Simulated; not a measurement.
**Si: biaxial against axial strain**

This session takes Si and sets out to map the energy over biaxial and axial strain.

Program: an electronic-structure code. Level of theory: DFT r2SCAN, scalar-relativistic, plane waves, PAW. These are calculated values, not measurements.

## 1. Starting point

It takes space group P6/mmm (No. 191, hexagonal). Conventional cell: a = 2.621 Å, b = 2.621 Å, c = 2.466 Å, α = 90.00°, β = 90.00°, γ = 120.00°. Si (site symmetry 6/mmm) is surrounded by 8 Si at 2.47 to 2.62 Å.

Coordinates:

```
CELL_PARAMETERS angstrom
2.62054 0.00000 0.00000
-1.31027 2.26946 0.00000
0.00000 0.00000 2.46635
ATOMIC_POSITIONS crystal
Si 0.00000 0.00000 0.00000
```

It goes back to an entry of the Materials Project, which need not be the stable form.

No relaxation comes first: the listed cell is the starting point.

## 2. Zero of energy

The reference gives a free energy of -638.6284 eV, pressure 2.03 GPa, largest force 0.000 eV/Å and gap on the mesh none (metal). It was computed beforehand with the settings of the runs below.

## 3. The scan: biaxial against axial strain

The cell is strained by p along both x and y and by q along z, with fractional coordinates fixed.

## 4. p = -0.030, q = -0.030

The input, input.yaml:

```yaml
crystal:
  lattice:
    - [2.5419265304, 0.0, 0.0]
    - [-1.2709632652, 2.2013729499, 0.0]
    - [0.0, 0.0, 2.3923637583]
  atoms:
    - { symbol: Si, position: [0.0, 0.0, 0.0] }
basis:
  ecutwfc: 500
kpoints:
  mp_grid: { grid: [24, 24, 20] }
hamiltonian:
  xc: r2scan
scf:
  occupations: { method: gaussian, width: 0.15 }
output:
  forces: true
  stress: true
  eigenvalues: true
```

Launch:

```sh
dft run input.yaml --threads 1 --pin off --max-ram 2560MiB --backend cpu --events-out ev --progress --plain --runs-dir out
```

The program printed, shortened:

```text
Warning: RAYON_NUM_THREADS=1 ignored (pool sized by the plan → 1); use --threads N
[...]
Pseudopotentials: kind: paw
Pseudopotential: Si, paw, valence charge 4, recommended cutoff 500 eV (meta_gga), Si.paw
Functional definition: r2SCAN
[...]
Crystal: 1 atoms, lattice volume = 13.387 Å³
Basis set: ecut = 500 eV, 333 PW (Γ), exchange–correlation on 80×80×72 points (64 copies of the dense FFT grid, shifted against one another)
Bands: 6, of which v1, the nominal top of the filled ones, is band 2 counted from 1 (1 counted from 0)
Symmetry: 24 space group operations
Space group: P6/mmm (ITA 191), of the structure as read, at distance tolerance 2.4e-5 Å
k-points: 671 of 11520
[...]
SCF iter   6: F=-638.561836 eV  HF=-638.561836 eV  |F-HF|=7.50e-11  |Δ(HF+E_count)|=   8.25e-9  Δρ=5.29e-7  dr2=2.57e-11  dr2_τ=7.76e-13  ethr=1.33e-10  ⟨swp⟩=2.6  Hψ=14095  notcnv=0
[...]
SCF converged after 6 iterations
Free energy (F): -638.561836 eV
[...]
E sigma→0 (E₀):  -638.559906 eV
Entropy (-TS):   -0.003861 eV (-3.861 meV/atom)
Fermi energy:    11.586228 eV
[...]
--- Forces (eV/Å), atoms counted from 1 ---
  atom   1  Si     0.00000000     0.00000000     0.00000000
[...]
--- Stress (GPa, compression-positive) ---
       14.884936      -0.000000       0.000000
       -0.000000      14.884936       0.000000
        0.000000       0.000000      17.323595
  P = ⅓ Tr σ = 15.6978 GPa (156.978 kbar)
--- Band table (eV; the first three rows and the last of 671) ---
  k-point 0: bands = ["-4.2519", "19.4832", "20.6766", "23.7387", "23.7387", "24.9228"]
[...]
```

Run time: 8.9 s. Hardware: 1 thread of Intel Xeon Platinum 8259CL at 2.50GHz (Skylake/Cascade Lake), shared host; peak memory 0.45 GiB.

## 5. p = -0.030, q = 0.000

Edit input.yaml of step 4 so:

```diff
@@ -4,3 +4,3 @@
     - [-1.2709632652, 2.2013729499, 0.0]
-    - [0.0, 0.0, 2.3923637583]
+    - [0.0, 0.0, 2.46635439]
   atoms:
@@ -19 +19,5 @@
   eigenvalues: true
+  write_density: true
+  write_potential: true
+  elf: true
+  volumetric_format: npy
```

Launch:

```sh
dft run input.yaml --threads 1 --pin off --max-ram 2560MiB --backend cpu --events-out ev --progress --plain --runs-dir out
```

The program printed, shortened:

```text
[...]
SCF converged after 6 iterations
Free energy (F): -638.588933 eV
[...]
E sigma→0 (E₀):  -638.587129 eV
Entropy (-TS):   -0.003607 eV (-3.607 meV/atom)
Fermi energy:    11.131580 eV
[...]
--- Forces (eV/Å), atoms counted from 1 ---
  atom   1  Si     0.00000000     0.00000000     0.00000000
[...]
--- Stress (GPa, compression-positive) ---
       13.373788      -0.000000       0.000000
       -0.000000      13.373788       0.000000
        0.000000       0.000000       4.154129
  P = ⅓ Tr σ = 10.3006 GPa (103.006 kbar)
--- Band table (eV; the first three rows and the last of 671) ---
  k-point 0: bands = ["-4.4078", "18.6759", "18.9623", "23.5891", "23.5891", "24.7026"]
[...]
```

Wall time 14 s (1 thread of Intel Xeon Platinum 8259CL at 2.50GHz (Skylake/Cascade Lake), shared host); peak memory 0.46 GiB.

Density in a lattice plane of the grid's cell (edges 2.54 and 2.47 Å, at 0.000 of the third edge), which holds Si.

Ten even steps from ' ' (0.03 e/Å³) to '@' (0.49 e/Å³):
```
    ..::==++####%%##############%%####++==::..  
....::--==**##########******##########**==--::..
----==++++**########**********########**++++==--
++++****########****++++++++++****########****++
######%%######****++++======++++****######%%####
@@@@@@%%%%##****++====------====++****##%%%%@@@@
@@@@@@%%%%##**++====----------====++**##%%%%@@@@
@@@@@@%%##**++====----::::::----====++**##%%@@@@
@@@@@@%%##**++==----::::::::::----==++**##%%@@@@
@@@@%%%%##**++==----::::::::::----==++**##%%%%@@
@@@@@@%%##**++==----::::::::::----==++**##%%@@@@
@@@@@@%%##**++====----::::::----====++**##%%@@@@
@@@@@@%%%%##**++====----------====++**##%%%%@@@@
@@@@@@%%%%##****++====------====++****##%%%%@@@@
######%%######****++++======++++****######%%####
++++****########****++++++++++****########****++
----==++++**########**********########**++++==--
....::--==**##########******##########**==--::..
    ..::==++####%%##############%%####++==::..  
      ::--++**##%%%%##########%%%%##**++--::    
```
Columns run along the first of these edges and rows up along the second, over one cell in 24 and 20 even steps from the bottom left corner. Atoms in the plane (fractional): Si at (0.00, 0.00).

ELF in the same plane.

Values, 12 rows by 12 columns:
```
0.44 0.31 0.29 0.49 0.66 0.69 0.68 0.69 0.66 0.49 0.29 0.31
0.36 0.35 0.41 0.54 0.62 0.61 0.59 0.61 0.62 0.54 0.41 0.35
0.64 0.63 0.62 0.61 0.56 0.48 0.45 0.48 0.56 0.61 0.62 0.63
0.85 0.83 0.76 0.64 0.49 0.35 0.29 0.35 0.49 0.64 0.76 0.83
0.90 0.88 0.80 0.64 0.42 0.24 0.18 0.24 0.42 0.64 0.80 0.88
0.91 0.88 0.80 0.63 0.39 0.21 0.15 0.21 0.39 0.63 0.80 0.88
0.90 0.88 0.80 0.64 0.42 0.24 0.18 0.24 0.42 0.64 0.80 0.88
0.85 0.83 0.76 0.64 0.49 0.35 0.29 0.35 0.49 0.64 0.76 0.83
0.64 0.63 0.62 0.61 0.56 0.48 0.45 0.48 0.56 0.61 0.62 0.63
0.36 0.35 0.41 0.54 0.62 0.61 0.59 0.61 0.62 0.54 0.41 0.35
0.44 0.31 0.29 0.49 0.66 0.69 0.68 0.69 0.66 0.49 0.29 0.31
0.68 0.41 0.28 0.48 0.68 0.72 0.71 0.72 0.68 0.48 0.28 0.41
```
Columns run along the first of these edges and rows up along the second, over one cell in 12 and 12 even steps from the bottom left corner. Atoms in the plane (fractional): Si at (0.00, 0.00).

Both are smooth fields of the valence electrons: close to the nuclei they are not physical.

Maxima of ELF outside the ion cores: 0.91 on the Si–Si line, 1.1 Å from Si.

## 6. At p = -0.030, q = 0.030

Edit input.yaml of step 5 so:

```diff
@@ -4,3 +4,3 @@
     - [-1.2709632652, 2.2013729499, 0.0]
-    - [0.0, 0.0, 2.46635439]
+    - [0.0, 0.0, 2.5403450217]
   atoms:
@@ -19,5 +19 @@
   eigenvalues: true
-  write_density: true
-  write_potential: true
-  elf: true
-  volumetric_format: npy
```

Launch:

```sh
dft run input.yaml --threads 1 --pin off --max-ram 2560MiB --backend cpu --events-out ev --progress --plain --runs-dir out
```

The program printed, shortened:

```text
[...]
SCF converged after 6 iterations
Free energy (F): -638.588005 eV
[...]
E sigma→0 (E₀):  -638.586221 eV
Entropy (-TS):   -0.003570 eV (-3.570 meV/atom)
Fermi energy:    10.677138 eV
[...]
--- Forces (eV/Å), atoms counted from 1 ---
  atom   1  Si    -0.00000000     0.00000000     0.00000000
[...]
--- Stress (GPa, compression-positive) ---
       11.338308       0.000000       0.000000
        0.000000      11.338308       0.000000
        0.000000       0.000000      -4.403417
  P = ⅓ Tr σ = 6.0911 GPa (60.911 kbar)
--- Band table (eV; the first three rows and the last of 671) ---
  k-point 0: bands = ["-4.5670", "17.4042", "17.8675", "23.4320", "23.4320", "24.4777"]
[...]
```

It took 9.7 s on 1 thread of Intel Xeon Platinum 8259CL at 2.50GHz (Skylake/Cascade Lake), shared host; peak memory 0.45 GiB.

## 7. Point p = 0.000, q = -0.030

Edit input.yaml of step 6 so:

```diff
@@ -2,5 +2,5 @@
   lattice:
-    - [2.5419265304, 0.0, 0.0]
-    - [-1.2709632652, 2.2013729499, 0.0]
-    - [0.0, 0.0, 2.5403450217]
+    - [2.6205428149, 0.0, 0.0]
+    - [-1.3102714075, 2.2694566494, 0.0]
+    - [0.0, 0.0, 2.3923637583]
   atoms:
```

Launch:

```sh
dft run input.yaml --threads 1 --pin off --max-ram 2560MiB --backend cpu --events-out ev --progress --plain --runs-dir out
```

The program printed, shortened:

```text
[...]
SCF converged after 6 iterations
Free energy (F): -638.608716 eV
[...]
E sigma→0 (E₀):  -638.606718 eV
Entropy (-TS):   -0.003996 eV (-3.996 meV/atom)
Fermi energy:    10.727826 eV
[...]
--- Forces (eV/Å), atoms counted from 1 ---
  atom   1  Si     0.00000000    -0.00000000     0.00000000
[...]
--- Stress (GPa, compression-positive) ---
        3.730371       0.000000       0.000000
        0.000000       3.730371       0.000000
        0.000000       0.000000      12.683855
  P = ⅓ Tr σ = 6.7149 GPa (67.149 kbar)
--- Band table (eV; the first three rows and the last of 671) ---
  k-point 0: bands = ["-4.5128", "18.8417", "20.4029", "21.4866", "21.4866", "23.4581"]
[...]
```

It took 11 s on 1 thread of Intel Xeon Platinum 8259CL at 2.50GHz (Skylake/Cascade Lake), shared host; peak memory 0.42 GiB.

## 8. At p = 0.000, q = 0.030

Edit input.yaml of step 7 so:

```diff
@@ -4,3 +4,3 @@
     - [-1.3102714075, 2.2694566494, 0.0]
-    - [0.0, 0.0, 2.3923637583]
+    - [0.0, 0.0, 2.5403450217]
   atoms:
@@ -19 +19,5 @@
   eigenvalues: true
+  write_density: true
+  write_potential: true
+  elf: true
+  volumetric_format: npy
```

Launch:

```sh
dft run input.yaml --threads 1 --pin off --max-ram 2560MiB --backend cpu --events-out ev --progress --plain --runs-dir out
```

The program printed, shortened:

```text
[...]
SCF converged after 6 iterations
Free energy (F): -638.621519 eV
[...]
E sigma→0 (E₀):  -638.619552 eV
Entropy (-TS):   -0.003935 eV (-3.935 meV/atom)
Fermi energy:    9.880222 eV
[...]
--- Forces (eV/Å), atoms counted from 1 ---
  atom   1  Si     0.00000000     0.00000000     0.00000000
[...]
--- Stress (GPa, compression-positive) ---
        1.173636      -0.000000      -0.000000
        0.000000       1.173636      -0.000000
       -0.000000      -0.000000      -6.782886
  P = ⅓ Tr σ = -1.4785 GPa (-14.785 kbar)
--- Band table (eV; the first three rows and the last of 671) ---
  k-point 0: bands = ["-4.7925", "17.1591", "17.3957", "21.2132", "21.2132", "23.0545"]
[...]
```

Run time: 14 s. Hardware: 1 thread of Intel Xeon Platinum 8259CL at 2.50GHz (Skylake/Cascade Lake), shared host; peak memory 0.47 GiB.

Density in a lattice plane of the grid's cell (edges 2.62 and 2.54 Å, at 0.000 of the third edge), which holds Si.

Ten even steps from ' ' (0.03 e/Å³) to '@' (0.46 e/Å³):
```
  ....--==**##%%%%######**######%%%%##**==--....
..::::==++**##%%####**********####%%##**++==::::
--====++**########******++******########**++====
******##########****++++++++++****##########****
%%%%%%%%%%####**++++==========++++**####%%%%%%%%
@@@@@@@@%%##**++++==----------==++++**##%%@@@@@@
@@@@@@%%####**++==------::------==++**####%%@@@@
@@@@@@%%##**++==----::::::::::----==++**##%%@@@@
@@@@%%####**++==--::::::::::::::--==++**####%%@@
@@@@%%####**++==--::::::::::::::--==++**####%%@@
@@@@%%####**++==--::::::::::::::--==++**####%%@@
@@@@@@%%##**++==----::::::::::----==++**##%%@@@@
@@@@@@%%####**++==------::------==++**####%%@@@@
@@@@@@@@%%##**++++==----------==++++**##%%@@@@@@
%%%%%%%%%%####**++++==========++++**####%%%%%%%%
******##########****++++++++++****##########****
--====++**########******++******########**++====
..::::==++**##%%####**********####%%##**++==::::
  ....--==**##%%%%######**######%%%%##**==--....
    ..::==**##%%%%%%##########%%%%%%##**==::..  
```
Columns run along the first of these edges and rows up along the second, over one cell in 24 and 20 even steps from the bottom left corner. Atoms in the plane (fractional): Si at (0.00, 0.00).

ELF in the same plane.

Ten even steps from ' ' (0.12) to '@' (0.90):
```
++==--::::--++**##################**++--::::--==
==--::::--==++**######******######**++==--::::--
--::::----==++**********************++==----::::
++++++++++++********++++==++++********++++++++++
######**********++++====--====++++**********####
%%%%%%%%%%##****++==--::::::--==++****##%%%%%%%%
@@@@@@@@%%##**++==--::......::--==++**##%%@@@@@@
@@@@@@@@%%##**++--::..      ..::--++**##%%@@@@@@
@@@@@@@@%%##**==--..          ..--==**##%%@@@@@@
@@@@@@@@%%##**==--..          ..--==**##%%@@@@@@
@@@@@@@@%%##**==--..          ..--==**##%%@@@@@@
@@@@@@@@%%##**++--::..      ..::--++**##%%@@@@@@
@@@@@@@@%%##**++==--::......::--==++**##%%@@@@@@
%%%%%%%%%%##****++==--::::::--==++****##%%%%%%%%
######**********++++====--====++++**********####
++++++++++++********++++==++++********++++++++++
--::::----==++**********************++==----::::
==--::::--==++**######******######**++==--::::--
++==--::::--++**##################**++--::::--==
##++==::::--++**##################**++--::::==++
```
Columns run along the first of these edges and rows up along the second, over one cell in 24 and 20 even steps from the bottom left corner. Atoms in the plane (fractional): Si at (0.00, 0.00).

Both are smooth fields of the valence electrons: close to the nuclei they are not physical.

The highest ELF values outside the cores: 0.90 on the Si–Si line, 1.2 Å from Si.

## 9. p = 0.030, q = -0.030

The input, input.yaml:

```yaml
crystal:
  lattice:
    - [2.6991590993, 0.0, 0.0]
    - [-1.3495795497, 2.3375403489, 0.0]
    - [0.0, 0.0, 2.3923637583]
  atoms:
    - { symbol: Si, position: [0.0, 0.0, 0.0] }
basis:
  ecutwfc: 500
kpoints:
  mp_grid: { grid: [24, 24, 20] }
hamiltonian:
  xc: r2scan
scf:
  occupations: { method: gaussian, width: 0.15 }
output:
  forces: true
  stress: true
  eigenvalues: true
```

Launch:

```sh
dft run input.yaml --threads 1 --pin off --max-ram 2560MiB --backend cpu --events-out ev --progress --plain --runs-dir out
```

The program printed, shortened:

```text
[...]
SCF converged after 6 iterations
Free energy (F): -638.606823 eV
[...]
E sigma→0 (E₀):  -638.604895 eV
Entropy (-TS):   -0.003856 eV (-3.856 meV/atom)
Fermi energy:    9.918465 eV
[...]
--- Forces (eV/Å), atoms counted from 1 ---
  atom   1  Si    -0.00000000     0.00000000     0.00000000
[...]
--- Stress (GPa, compression-positive) ---
       -3.888049       0.000000      -0.000000
        0.000000      -3.888049      -0.000000
        0.000000      -0.000000       8.458309
  P = ⅓ Tr σ = 0.2274 GPa (2.274 kbar)
--- Band table (eV; the first three rows and the last of 671) ---
  k-point 0: bands = ["-4.7618", "18.1557", "19.4494", "19.4494", "20.1360", "22.1083"]
[...]
```

It took 9.8 s on 1 thread of Intel Xeon Platinum 8259CL at 2.50GHz (Skylake/Cascade Lake), shared host; peak memory 0.46 GiB.

## 10. Point p = 0.030, q = 0.000

Edit input.yaml of step 9 so:

```diff
@@ -4,3 +4,3 @@
     - [-1.3495795497, 2.3375403489, 0.0]
-    - [0.0, 0.0, 2.3923637583]
+    - [0.0, 0.0, 2.46635439]
   atoms:
```

Launch:

```sh
dft run input.yaml --threads 1 --pin off --max-ram 2560MiB --backend cpu --events-out ev --progress --plain --runs-dir out
```

The program printed, shortened:

```text
[...]
SCF converged after 6 iterations
Free energy (F): -638.617301 eV
[...]
E sigma→0 (E₀):  -638.614972 eV
Entropy (-TS):   -0.004659 eV (-4.659 meV/atom)
Fermi energy:    9.537808 eV
[...]
--- Forces (eV/Å), atoms counted from 1 ---
  atom   1  Si    -0.00000000    -0.00000000     0.00000000
[...]
--- Stress (GPa, compression-positive) ---
       -5.431304       0.000000       0.000000
        0.000000      -5.431304       0.000000
        0.000000       0.000000      -0.706397
  P = ⅓ Tr σ = -3.8563 GPa (-38.563 kbar)
--- Band table (eV; the first three rows and the last of 671) ---
  k-point 0: bands = ["-4.8838", "17.5411", "18.4495", "19.3323", "19.3323", "21.9269"]
[...]
```

It took 9.9 s on 1 thread of Intel Xeon Platinum 8259CL at 2.50GHz (Skylake/Cascade Lake), shared host; peak memory 0.46 GiB.

(Part 1 of 3 ends here.)
